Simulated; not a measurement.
**LiInIr: a relaxation**

The task: find the equilibrium cell of LiInIr.

Method: DFT PBEsol, scalar-relativistic, plane waves, PAW.

1 further run of the same task is left out (set aside as unsound or not needed).

### Step 1. The system as given

Symmetry: P-6m2, No. 187, hexagonal system. The conventional cell has a = 4.364 Å, b = 4.364 Å, c = 2.904 Å, α = 90.00°, β = 90.00°, γ = 120.00°. Li (site symmetry -6m2) is surrounded by 3 Ir at 2.52 Å. In (site symmetry -6m2) has 2 In at 2.90 Å and 6 Li at 2.91 Å and 6 Ir at 2.91 Å as nearest neighbours. Ir (site symmetry -6m2) is surrounded by 3 Li at 2.52 Å.

Coordinates:

```
CELL_PARAMETERS angstrom
4.36374 0.00000 0.00000
-2.18187 3.77911 0.00000
0.00000 0.00000 2.90424
ATOMIC_POSITIONS crystal
Li 0.00000 0.00000 0.00000
In 0.33333 0.66667 0.50000
Ir 0.66667 0.33333 0.00000
```

The structure comes from the Materials Project (structure only).

### Step 2. Quick check of gap, pressure and forces

Contents of input.yaml:

```yaml
crystal:
  lattice:
    - [4.3637388977, 0.0, 0.0]
    - [-2.1818694488, 3.7791087409, 0.0]
    - [0.0, 0.0, 2.904238]
  atoms:
    - { symbol: Li, position: [0.0, 0.0, 0.0] }
    - { symbol: In, position: [0.33333333, 0.66666667, 0.5] }
    - { symbol: Ir, position: [0.66666667, 0.33333333, 0.0] }
basis:
  ecutwfc: 420
kpoints:
  mp_grid: { grid: [6, 6, 6] }
hamiltonian:
  xc: pbesol
scf:
  occupations: { method: gaussian, width: 0.1 }
output:
  forces: true
  stress: true
  eigenvalues: true
```

Run with:

```sh
$ dft run input.yaml --threads 1 --pin off --max-ram 2560MiB --backend cpu --events-out ev --progress --plain --runs-dir out
```

Standard output (excerpt; [...] marks lines left out):

```text
[...]
SCF converged after 6 iterations
Free energy (F): -17527.837638 eV
[...]
E sigma→0 (E₀):  -17527.831311 eV
Entropy (-TS):   -0.012655 eV (-4.218 meV/atom)
Fermi energy:    13.311528 eV
[...]
--- Forces (eV/Å), atoms counted from 1 ---
  atom   1  Li    -0.00000000     0.00000000    -0.00000000
  atom   2  In     0.00000000     0.00000000    -0.00000000
  atom   3  Ir     0.00000000     0.00000000     0.00000000
[...]
--- Stress (GPa, compression-positive) ---
       -5.858338      -0.000000       0.000000
       -0.000000      -5.858338      -0.000000
        0.000000      -0.000000      -4.243545
  P = ⅓ Tr σ = -5.3201 GPa (-53.201 kbar)
--- Band table (eV; the first three rows and the last of 28) ---
  k-point 0: bands = ["-77.6834", "-34.5481", "-34.5481", "-34.5127", "-31.3843", "-1.3255", "-0.7373", "-0.7373", "-0.5949", "-0.5949", "4.2444", "10.0722", "10.0921", "10.0921", "13.2217", "13.2217", "16.2888", "16.2888", "17.3631", "19.1048", "19.1048"]
[...]
```

It took 2.9 s on 1 thread of Arm Neoverse V1, shared host; peak memory 0.33 GiB.

Read-out: pressure -5.3 GPa, largest force 0.00 eV/Å, gap on this mesh none (metal). The gap decides the next run's mesh: 12×12×14 points.

### Step 3. Relaxing cell and atoms

input.yaml, as its differences from that of step 2:

```diff
@@ -12,3 +12,3 @@
 kpoints:
-  mp_grid: { grid: [6, 6, 6] }
+  mp_grid: { grid: [12, 12, 14] }
 hamiltonian:
@@ -21 +21,6 @@
   eigenvalues: true
+relax:
+  adjacent_minimum: "off"
+  f_tol: 0.005
+  max_steps: 80
+  cell: { stress_tol: 0.05 }
```

Run with:

```sh
$ dft run input.yaml --threads 1 --pin off --max-ram 2560MiB --backend cpu --events-out ev --progress --plain --runs-dir out
```

Standard output:

```text
Warning: RAYON_NUM_THREADS=1 ignored (pool sized by the plan → 1); use --threads N
Engine: dft, aarch64-unknown-linux-gnu
Pseudopotentials: kind: paw
Pseudopotential: Li, paw, valence charge 3, recommended cutoff 420 eV (normal), Li.paw
Pseudopotential: In, paw, valence charge 13, recommended cutoff 420 eV (normal), In.paw
Pseudopotential: Ir, paw, valence charge 17, recommended cutoff 420 eV (normal), Ir.paw
Functional definition: PBEsol
  exchange = pbesol_x
  correlation = pbesol_c
Crystal: 3 atoms, lattice volume = 47.894 Å³
Basis set: ecut = 420 eV, 927 PW (Γ), exchange–correlation on 60×60×40 points (8 copies of the dense FFT grid, shifted against one another)
Bands: 21, of which v1, the nominal top of the filled ones, is band 17 counted from 1 (16 counted from 0)
Symmetry: 12 space group operations
Space group: P-6m2 (ITA 187), of the structure as read, at distance tolerance 3.6e-5 Å
k-points: 152 of 2016 (time reversal used)
Non-local potential: Li, projectors of the file, l = 0: 3, l = 1: 2, l = 2: 1
Non-local potential: In, projectors of the file, l = 0: 2, l = 1: 2, l = 2: 2, l = 3: 2
Non-local potential: Ir, projectors of the file, l = 0: 3, l = 1: 2, l = 2: 2, l = 3: 1
PAW form: soft (Blöchl's): semilocal exchange-correlation on the pseudo side does not see the compensation charge
PAW frozen core: In, regenerated for the run's functional, and the local potential with it (the file was generated under x = pbe(κ = 0.804, μ = 0.2195149727645171), c = pbe(β = 0.06672455060314922))
PAW frozen core: Ir, regenerated for the run's functional, and the local potential with it (the file was generated under x = pbe(κ = 0.804, μ = 0.2195149727645171), c = pbe(β = 0.06672455060314922))
PAW one-centre angular grid: Li, 110 points (default); XC on 64 Gauss nodes
PAW one-centre angular grid: In, 590 points (default); XC on 64 Gauss nodes
PAW one-centre angular grid: Ir, 590 points (default); XC on 64 Gauss nodes
Initial density: superposition of atomic densities (neutral atoms: chi_scale 0, normalization atom), corrected by the library's trained network
Initial wavefunctions: pseudopotential atomic-orbital guess
Functional: x = pbesol(κ = 0.804, μ = 0.12345679012345678), c = pbesol(β = 0.046)
SCF iter   1: F=—  HF=-17527.841522 eV  |F-HF|=—  |Δ(HF+E_count)|=         —  Δρ=7.26e-3  dr2=2.89e-2  ethr=1.77e-3  ⟨swp⟩=5.4  Hψ=13107  notcnv=0
preconditioner: auto → none  [metal: Δε(μ)=0.012 eV  Ē_g=12.302 eV  σ=0.100 eV  W_gap=0.07  n_scr=8 (ndim 8)  ℏωp=25.7 eV  f_vac=0.000  D(μ)=1.65/eV (n_scr^D=8)  sad-step TF]
SCF iter   2: F=—  HF=-17527.838189 eV  |F-HF|=—  |Δ(HF+E_count)|=   3.33e-3  Δρ=4.36e-3  dr2=1.36e-2  ethr=8.75e-5  ⟨swp⟩=1.2  Hψ=4444  notcnv=0
SCF iter   3: F=—  HF=-17527.835737 eV  |F-HF|=—  |Δ(HF+E_count)|=   2.45e-3  Δρ=8.49e-4  dr2=2.71e-4  ethr=4.13e-5  ⟨swp⟩=2.0  Hψ=3662  notcnv=0  defer=2
SCF iter   4: F=—  HF=-17527.835643 eV  |F-HF|=—  |Δ(HF+E_count)|=   9.38e-5  Δρ=2.25e-4  dr2=2.69e-5  ethr=8.23e-7  ⟨swp⟩=2.0  Hψ=4672  notcnv=0  defer=2
SCF iter   5: F=—  HF=-17527.835618 eV  |F-HF|=—  |Δ(HF+E_count)|=   2.47e-5  Δρ=6.56e-5  dr2=1.88e-6  ethr=8.15e-8  ⟨swp⟩=2.2  Hψ=4247  notcnv=0  defer=2
SCF iter   6: F=-17527.835618 eV  HF=-17527.835618 eV  |F-HF|=2.70e-8  |Δ(HF+E_count)|=   3.68e-7  Δρ=1.00e-5  dr2=4.20e-8  ethr=3.03e-10  ⟨swp⟩=5.2  Hψ=15335  notcnv=0
SCF 1 converged in 6 iterations: F = -17527.835618 eV  dr2 = 4.20e-8
relax step   1: F+E_penalty+E_count = -17527.83561763 eV  Δ(F+E_penalty+E_count) = +0.000e0 eV  max|allowed force component| = 6.939e-18 eV/Å  Δτ_max = 0.0000 Å  P = -5.446 GPa  Ω = 47.894 Å³  (6 SCF iters, dr2 threshold 1.00e-7 eV, accepted)
Crystal: 3 atoms, lattice volume = 42.818 Å³
Basis set: ecut = 420 eV, 843 PW (Γ), exchange–correlation on 60×60×40 points (8 copies of the dense FFT grid, shifted against one another)
Initial density: handed on by an earlier stage of this run
Initial wavefunctions: those handed on with the density
iter 1 solved again at ethr=3.67e-5 eV; its pass at ethr=3.10e-3 eV (dr2=1.21e-2 eV) is discarded
SCF iter   1: F=—  HF=-17527.795260 eV  |F-HF|=—  |Δ(HF+E_count)|=         —  Δρ=4.99e-3  dr2=1.26e-2  ethr=3.67e-5  ⟨swp⟩=1.1  Hψ=17268  notcnv=0
preconditioner: auto → none  [metal: Δε(μ)=0.027 eV  Ē_g=12.987 eV  σ=0.100 eV  W_gap=0.15  n_scr=8 (ndim 8)  ℏωp=27.2 eV  f_vac=0.000  D(μ)=1.56/eV (n_scr^D=8)]
SCF iter   2: F=—  HF=-17527.791377 eV  |F-HF|=—  |Δ(HF+E_count)|=   3.88e-3  Δρ=2.03e-3  dr2=1.13e-3  ethr=3.67e-5  ⟨swp⟩=2.3  Hψ=4702  notcnv=0
SCF iter   3: F=—  HF=-17527.791171 eV  |F-HF|=—  |Δ(HF+E_count)|=   2.06e-4  Δρ=4.71e-4  dr2=4.95e-5  ethr=3.43e-6  ⟨swp⟩=2.4  Hψ=4942  notcnv=0
SCF iter   4: F=—  HF=-17527.791168 eV  |F-HF|=—  |Δ(HF+E_count)|=   3.49e-6  Δρ=1.03e-4  dr2=2.63e-6  ethr=1.50e-7  ⟨swp⟩=2.5  Hψ=4766  notcnv=0
iter 5 did not close the SCF: its close was put off for the readings that it lacked (scf_convergence_deferred on its scf_iter line)
SCF iter   5: F=-17527.791169 eV  HF=-17527.791169 eV  |F-HF|=2.33e-9  |Δ(HF+E_count)|=   5.70e-7  Δρ=1.36e-5  dr2=2.78e-8  ethr=7.98e-9  ⟨swp⟩=2.2  Hψ=5217  notcnv=0
SCF iter   6: F=-17527.791169 eV  HF=-17527.791169 eV  |F-HF|=2.18e-11  |Δ(HF+E_count)|=   7.57e-9  Δρ=2.83e-6  dr2=1.21e-9  ethr=8.43e-11  ⟨swp⟩=1.8  Hψ=10656  notcnv=0
SCF 2 converged in 6 iterations: F = -17527.791169 eV  dr2 = 1.21e-9
relax step   2: F+E_penalty+E_count = -17527.79116851 eV  Δ(F+E_penalty+E_count) = +4.445e-2 eV  max|allowed force component| = 2.867e-17 eV/Å  Δτ_max = 0.0000 Å  P = +9.792 GPa  Ω = 42.818 Å³  energy of the carried Pulay correction = +1.495e-3 eV  (6 SCF iters, dr2 threshold 3.00e-7 eV, rejected (line search))
Crystal: 3 atoms, lattice volume = 45.911 Å³
Basis set: ecut = 420 eV, 879 PW (Γ), exchange–correlation on 60×60×40 points (8 copies of the dense FFT grid, shifted against one another)
iter 1 solved again at ethr=1.80e-5 eV; its pass at ethr=3.10e-3 eV (dr2=5.93e-3 eV) is discarded
SCF iter   1: F=—  HF=-17527.878400 eV  |F-HF|=—  |Δ(HF+E_count)|=         —  Δρ=3.40e-3  dr2=6.22e-3  ethr=1.80e-5  ⟨swp⟩=2.1  Hψ=18522  notcnv=0
preconditioner: auto → none  [metal: Δε(μ)=0.007 eV  Ē_g=12.614 eV  σ=0.100 eV  W_gap=0.04  n_scr=8 (ndim 8)  ℏωp=26.3 eV  f_vac=0.000  D(μ)=1.37/eV (n_scr^D=8)]
SCF iter   2: F=—  HF=-17527.876763 eV  |F-HF|=—  |Δ(HF+E_count)|=   1.64e-3  Δρ=1.39e-3  dr2=6.64e-4  ethr=1.80e-5  ⟨swp⟩=2.4  Hψ=4727  notcnv=0
SCF iter   3: F=—  HF=-17527.876652 eV  |F-HF|=—  |Δ(HF+E_count)|=   1.11e-4  Δρ=2.91e-4  dr2=2.38e-5  ethr=2.01e-6  ⟨swp⟩=2.3  Hψ=4805  notcnv=0
SCF iter   4: F=—  HF=-17527.876635 eV  |F-HF|=—  |Δ(HF+E_count)|=   1.67e-5  Δρ=6.71e-5  dr2=1.22e-6  ethr=7.22e-8  ⟨swp⟩=2.0  Hψ=4622  notcnv=0
SCF iter   5: F=—  HF=-17527.876633 eV  |F-HF|=—  |Δ(HF+E_count)|=   2.94e-6  Δρ=1.01e-5  dr2=1.46e-8  ethr=3.71e-9  ⟨swp⟩=2.5  Hψ=5185  notcnv=0
SCF iter   6: F=—  HF=-17527.876633 eV  |F-HF|=—  |Δ(HF+E_count)|=   3.77e-9  Δρ=1.77e-6  dr2=3.89e-10  ethr=4.41e-11  ⟨swp⟩=2.7  Hψ=5223  notcnv=0
SCF iter   7: F=-17527.876633 eV  HF=-17527.876633 eV  |F-HF|=0.00e0  |Δ(HF+E_count)|=  1.78e-10  Δρ=1.36e-7  dr2=4.34e-12  ethr=1.00e-12  ⟨swp⟩=6.0  Hψ=14199  notcnv=0
SCF 3 converged in 7 iterations: F = -17527.876633 eV  dr2 = 4.34e-12
relax step   3: F+E_penalty+E_count = -17527.87663255 eV  Δ(F+E_penalty+E_count) = -4.101e-2 eV  max|allowed force component| = 1.050e-17 eV/Å  Δτ_max = 0.0000 Å  P = -0.769 GPa  Ω = 45.911 Å³  energy of the carried Pulay correction = +5.549e-4 eV  (7 SCF iters, accepted)
Crystal: 3 atoms, lattice volume = 45.583 Å³
iter 1 solved again at ethr=1.78e-7 eV; its pass at ethr=3.10e-3 eV (dr2=5.87e-5 eV) is discarded
SCF iter   1: F=—  HF=-17527.877666 eV  |F-HF|=—  |Δ(HF+E_count)|=         —  Δρ=3.65e-4  dr2=8.85e-5  ethr=1.78e-7  ⟨swp⟩=3.0  Hψ=17785  notcnv=0
preconditioner: auto → none  [metal: Δε(μ)=0.017 eV  Ē_g=12.617 eV  σ=0.100 eV  W_gap=0.10  n_scr=8 (ndim 8)  ℏωp=26.4 eV  f_vac=0.000  D(μ)=1.35/eV (n_scr^D=8)]
SCF iter   2: F=—  HF=-17527.877621 eV  |F-HF|=—  |Δ(HF+E_count)|=   4.47e-5  Δρ=1.62e-4  dr2=8.44e-6  ethr=1.78e-7  ⟨swp⟩=2.1  Hψ=4716  notcnv=0
SCF iter   3: F=—  HF=-17527.877619 eV  |F-HF|=—  |Δ(HF+E_count)|=   2.43e-6  Δρ=3.41e-5  dr2=4.92e-7  ethr=2.56e-8  ⟨swp⟩=2.4  Hψ=4965  notcnv=0
iter 4 did not close the SCF: its close was put off for the readings that it lacked (scf_convergence_deferred on its scf_iter line)
SCF iter   4: F=-17527.877618 eV  HF=-17527.877618 eV  |F-HF|=2.42e-9  |Δ(HF+E_count)|=   7.87e-8  Δρ=6.95e-6  dr2=1.12e-8  ethr=1.49e-9  ⟨swp⟩=2.0  Hψ=4566  notcnv=0
iter 5 did not close the SCF: its close was put off for the readings that it lacked (scf_convergence_deferred on its scf_iter line)
SCF iter   5: F=-17527.877618 eV  HF=-17527.877618 eV  |F-HF|=1.82e-10  |Δ(HF+E_count)|=   4.58e-9  Δρ=1.18e-6  dr2=3.36e-10  ethr=3.41e-11  ⟨swp⟩=2.6  Hψ=5072  notcnv=0
SCF iter   6: F=-17527.877618 eV  HF=-17527.877618 eV  |F-HF|=1.09e-11  |Δ(HF+E_count)|=  2.62e-10  Δρ=1.71e-7  dr2=9.33e-12  ethr=1.02e-12  ⟨swp⟩=1.0  Hψ=8627  notcnv=0
SCF 4 converged in 6 iterations: F = -17527.877618 eV  dr2 = 9.33e-12
relax step   4: F+E_penalty+E_count = -17527.87761848 eV  Δ(F+E_penalty+E_count) = -9.859e-4 eV  max|allowed force component| = 5.089e-17 eV/Å  Δτ_max = 0.0000 Å  P = +0.101 GPa  Ω = 45.583 Å³  energy of the carried Pulay correction = +6.462e-4 eV  (6 SCF iters, dr2 threshold 3.00e-7 eV, accepted)
Crystal: 3 atoms, lattice volume = 45.616 Å³
iter 1 solved again at ethr=5.78e-9 eV; its pass at ethr=3.10e-3 eV (dr2=1.91e-6 eV) is discarded
SCF iter   1: F=—  HF=-17527.877638 eV  |F-HF|=—  |Δ(HF+E_count)|=         —  Δρ=5.43e-5  dr2=1.60e-6  ethr=5.78e-9  ⟨swp⟩=3.0  Hψ=17231  notcnv=0
preconditioner: auto → none  [metal: Δε(μ)=0.016 eV  Ē_g=12.617 eV  σ=0.100 eV  W_gap=0.09  n_scr=8 (ndim 8)  ℏωp=26.4 eV  f_vac=0.000  D(μ)=1.35/eV (n_scr^D=8)]
SCF iter   2: F=—  HF=-17527.877623 eV  |F-HF|=—  |Δ(HF+E_count)|=   1.45e-5  Δρ=2.04e-5  dr2=1.81e-7  ethr=4.85e-9  ⟨swp⟩=2.2  Hψ=3973  notcnv=0
iter 3 did not close the SCF: its close was put off for the readings that it lacked (scf_convergence_deferred on its scf_iter line)
SCF iter   3: F=-17527.877623 eV  HF=-17527.877623 eV  |F-HF|=3.38e-9  |Δ(HF+E_count)|=   3.35e-8  Δρ=3.61e-6  dr2=5.17e-9  ethr=5.49e-10  ⟨swp⟩=2.1  Hψ=4035  notcnv=0
iter 4 did not close the SCF: its close was put off for the readings that it lacked (scf_convergence_deferred on its scf_iter line)
SCF iter   4: F=-17527.877623 eV  HF=-17527.877623 eV  |F-HF|=1.02e-10  |Δ(HF+E_count)|=   1.33e-9  Δρ=8.47e-7  dr2=2.32e-10  ethr=1.57e-11  ⟨swp⟩=2.0  Hψ=4667  notcnv=0
iter 5 did not close the SCF: its close was put off for the readings that it lacked (scf_convergence_deferred on its scf_iter line)
SCF iter   5: F=-17527.877623 eV  HF=-17527.877623 eV  |F-HF|=3.64e-12  |Δ(HF+E_count)|=  1.09e-11  Δρ=2.09e-7  dr2=5.91e-12  ethr=1.00e-12  ⟨swp⟩=2.4  Hψ=4966  notcnv=0
SCF iter   6: F=-17527.877623 eV  HF=-17527.877623 eV  |F-HF|=0.00e0  |Δ(HF+E_count)|=    0.00e0  Δρ=2.59e-8  dr2=1.59e-13  ethr=1.00e-12  ⟨swp⟩=1.0  Hψ=6992  notcnv=0
SCF 5 converged in 6 iterations: F = -17527.877623 eV  dr2 = 1.59e-13
relax step   5: F+E_penalty+E_count = -17527.87762324 eV  Δ(F+E_penalty+E_count) = -4.760e-6 eV  max|allowed force component| = 4.780e-17 eV/Å  Δτ_max = 0.0000 Å  P = +0.002 GPa  Ω = 45.616 Å³  energy of the carried Pulay correction = +6.359e-4 eV  (6 SCF iters, dr2 threshold 6.32e-8 eV, accepted)
Initial wavefunctions: pseudopotential atomic-orbital guess (no wavefunctions were taken with the density)
iter 1 solved again at ethr=7.49e-9 eV; its pass at ethr=3.10e-3 eV (dr2=2.47e-6 eV) is discarded
SCF iter   1: F=—  HF=-17527.876927 eV  |F-HF|=—  |Δ(HF+E_count)|=         —  Δρ=9.97e-5  dr2=7.66e-7  ethr=7.49e-9  ⟨swp⟩=4.0  Hψ=23547  notcnv=0
SCF iter   2: F=—  HF=-17527.876912 eV  |F-HF|=—  |Δ(HF+E_count)|=   1.43e-5  Δρ=4.54e-5  dr2=1.48e-7  ethr=2.32e-9  ⟨swp⟩=3.0  Hψ=6445  notcnv=0
SCF iter   3: F=—  HF=-17527.876912 eV  |F-HF|=—  |Δ(HF+E_count)|=   5.03e-8  Δρ=8.87e-6  dr2=8.16e-9  ethr=4.48e-10  ⟨swp⟩=2.2  Hψ=5138  notcnv=0
SCF iter   4: F=—  HF=-17527.876912 eV  |F-HF|=—  |Δ(HF+E_count)|=   1.81e-9  Δρ=1.46e-6  dr2=4.79e-10  ethr=2.47e-11  ⟨swp⟩=2.2  Hψ=4970  notcnv=0
SCF iter   5: F=—  HF=-17527.876912 eV  |F-HF|=—  |Δ(HF+E_count)|=  8.37e-11  Δρ=4.21e-7  dr2=3.13e-11  ethr=1.45e-12  ⟨swp⟩=1.4  Hψ=3795  notcnv=0
SCF iter   6: F=-17527.876912 eV  HF=-17527.876912 eV  |F-HF|=7.28e-12  |Δ(HF+E_count)|=    0.00e0  Δρ=2.74e-8  dr2=2.43e-13  ethr=1.00e-12  ⟨swp⟩=5.0  Hψ=12355  notcnv=0
SCF 6 converged in 6 iterations: F = -17527.876912 eV  dr2 = 2.43e-13
relax step   6: F+E_penalty+E_count = -17527.87691231 eV  Δ(F+E_penalty+E_count) = +7.109e-4 eV  max|allowed force component| = 4.896e-17 eV/Å  Δτ_max = 0.0000 Å  P = +0.012 GPa  Ω = 45.616 Å³  stress off target by 1.67e-2 GPa  SCF on the basis re-selected at this cell (its energy is not comparable with the rows above)  (6 SCF iters)
basis re-selected at this cell: Δ(F+E_penalty+E_count) = +7.109e-4 eV, ΔP = +0.010 GPa vs the last step (what re-selecting the basis moved, of the pressure what is left beyond the Pulay correction that the steps carried, after the strain that the cell walked since its last selection, with what the two solves' SCF thresholds leave and, on support functions, any second-order correction that the steps lacked; it is no measure of the basis error at this ecutwfc). This SCF's stress stands 1.67e-2 GPa from its target on what of the cell is left free (relax.cell.stress_tol is 5.00e-2 GPa) and its largest allowed force component is 4.90e-17 eV/Å (relax.f_tol is 5.00e-3 eV/Å): within both
SCF converged after 6 iterations
Free energy (F): -17527.876912 eV
Harris-Foulkes:  -17527.876912 eV  (|F-HF|=7.28e-12)
Internal energy: -17527.870186 eV  (E = F + TS)
E sigma→0 (E₀):  -17527.873549 eV
Entropy (-TS):   -0.006726 eV (-2.242 meV/atom)
Fermi energy:    14.216330 eV
--- Per-component energies (eV) ---
  E_band       = -269.812012
  E_kinetic    = 893.742967
  E_local      = -2721.978587  (includes V_loc(G=0)·N_el)
  E_nonlocal   = 412.952053
  E_hartree    = 1055.852335
  E_xc         = -491.610753
  E_vxc        = -414.819533  (∫ρ·V_xc dr)
  E_paw        = -13193.933123  (= ΣΔE_a)
  E_vpaw       = -551.413679  (= ΣTr[D̂ρ^β])
  E_aug_tail   = 0.000097  (compensation charges beyond the density's cutoff)
  E_ewald      = -3483.396363
  E_core_change = 0.501187  (= ΣΔE_core)
  E_smearing   = -0.006726  (= −TS)
  E_closure    = 0.000000  (closes the sum)
  Σ components = -17527.876912   (vs F -17527.876912, Δ=0.00e0)
--- Forces (eV/Å), atoms counted from 1 ---
  atom   1  Li     0.00000000     0.00000000     0.00000000
  atom   2  In     0.00000000     0.00000000    -0.00000000
  atom   3  Ir    -0.00000000    -0.00000000     0.00000000
  max |Σ_I F_I| component: 4.74e-17 eV/Å
--- Stress (GPa, compression-positive) ---
        0.009894       0.000000      -0.000000
        0.000000       0.009894       0.000000
       -0.000000      -0.000000       0.016697
  P = ⅓ Tr σ = 0.0122 GPa (0.122 kbar)
--- Band table (eV; the first three rows and the last of 152) ---
  k-point 0: bands = ["-76.8938", "-33.7679", "-33.7679", "-33.7262", "-30.4776", "-0.5287", "0.1021", "0.1021", "0.2567", "0.2567", "4.8153", "10.7424", "10.7424", "10.7583", "14.0176", "14.0176", "17.3337", "17.3337", "18.6970", "20.2950", "20.2950"]
  k-point 1: bands = ["-76.8934", "-33.7668", "-33.7668", "-33.7376", "-30.4769", "-0.4814", "0.1032", "0.1032", "0.2323", "0.2323", "4.9174", "10.8110", "10.8110", "10.8838", "13.8063", "13.8063", "17.5927", "17.5927", "18.7314", "20.3071", "20.3071"]
  k-point 2: bands = ["-76.8920", "-33.7695", "-33.7638", "-33.7638", "-30.4750", "-0.3485", "0.1055", "0.1055", "0.1656", "0.1656", "5.2223", "11.0058", "11.0058", "11.2368", "13.3264", "13.3264", "18.2126", "18.2126", "18.8101", "19.2707", "20.3441"]
  k-point 151: bands = ["-76.8841", "-33.9526", "-33.7521", "-33.7475", "-30.4572", "-0.2423", "-0.1889", "0.1798", "0.1942", "0.4650", "9.5922", "10.1034", "10.8245", "12.7558", "12.7587", "14.3650", "14.4452", "16.4422", "17.4840", "18.0924", "18.5586"]
--- Relaxed structure (5 steps of the walk, 4 accepted, 1 SCFs on fresh bases) ---
  F+E_penalty+E_count = -17527.87691231 eV   max|allowed force component| = 4.896e-17 eV/Å   (the final SCF, on the basis selected at the relaxed cell)
  cell:  # Å, volume = 45.6162 Å³
    - [4.278470308217999, -2.8303360166027414e-11, 1.5357903840494198e-29]
    - [-2.139235154084488, 3.7052639762683754, -2.0107438546100726e-18]
    - [-1.0264039177280114e-33, -1.5452528919343442e-18, 2.877477159348527]
  atoms:
    - { symbol: Li, position: [2.485802622582525e-34, -2.26500194300919e-35, 2.5236338755548438e-34] }
    - { symbol: In, position: [0.3333333333333333, 0.6666666666666666, 0.5] }
    - { symbol: Ir, position: [0.6666666666666666, 0.3333333333333333, 4.81482486096809e-35] }
```

Run time: 1.7 min. Hardware: 1 thread of Arm Neoverse V1, shared host; peak memory 0.46 GiB.

Relaxation path:

| step | E - E(step 1) (eV/cell) | largest force component (eV/Å) | pressure (GPa) | volume (Å³) |
| --- | --- | --- | --- | --- |
| 1 | 0.0000 | 0.0000 | -5.45 | 47.89 |
| 2 | 0.0444 | 0.0000 | 9.79 | 42.82 |
| 3 | -0.0410 | 0.0000 | -0.77 | 45.91 |
| 4 | -0.0420 | 0.0000 | 0.10 | 45.58 |
| 5 | -0.0420 | 0.0000 | 0.00 | 45.62 |
| 6 | -0.0413 | 0.0000 | 0.01 | 45.62 |

Step 1 is the start. Step 6 repeats the geometry before it on a plane-wave basis chosen anew for that cell, so its energy need not be comparable with the rows above. Step 2 was tried and not accepted.

|  | before | after | change |
| --- | --- | --- | --- |
| a (Å) | 4.364 | 4.278 | -2.0 % |
| b (Å) | 4.364 | 4.278 | -2.0 % |
| c (Å) | 2.904 | 2.877 | -0.9 % |
| volume (Å³/atom) | 15.96 | 15.21 | -4.8 % |
| shortest distance (Å) | 2.519 | 2.470 | -2.0 % |
| space group (0.01 Å) | P-6m2 | P-6m2 | same |

The run keeps the 12 symmetry operations of the start, so it could not have lowered the symmetry.

### Step 4. What came out

```
                                                               quantity                                                                       value
                                                           relaxed cell  a = 4.278 Å, b = 4.278 Å, c = 2.877 Å, α = 90.00°, β = 90.00°, γ = 120.00°
                                                   space group (0.01 Å)                                                             P-6m2 (No. 187)
                                                                 volume                                                               15.21 Å³/atom
formation energy (elements from runs with the same settings, not shown)                                                               -0.14 eV/atom
                                                        gap on the mesh                                                                none (metal)
```

In words: The cell shrank by 4.8 % in volume on relaxing. The runs treat Ir without spin-orbit coupling.
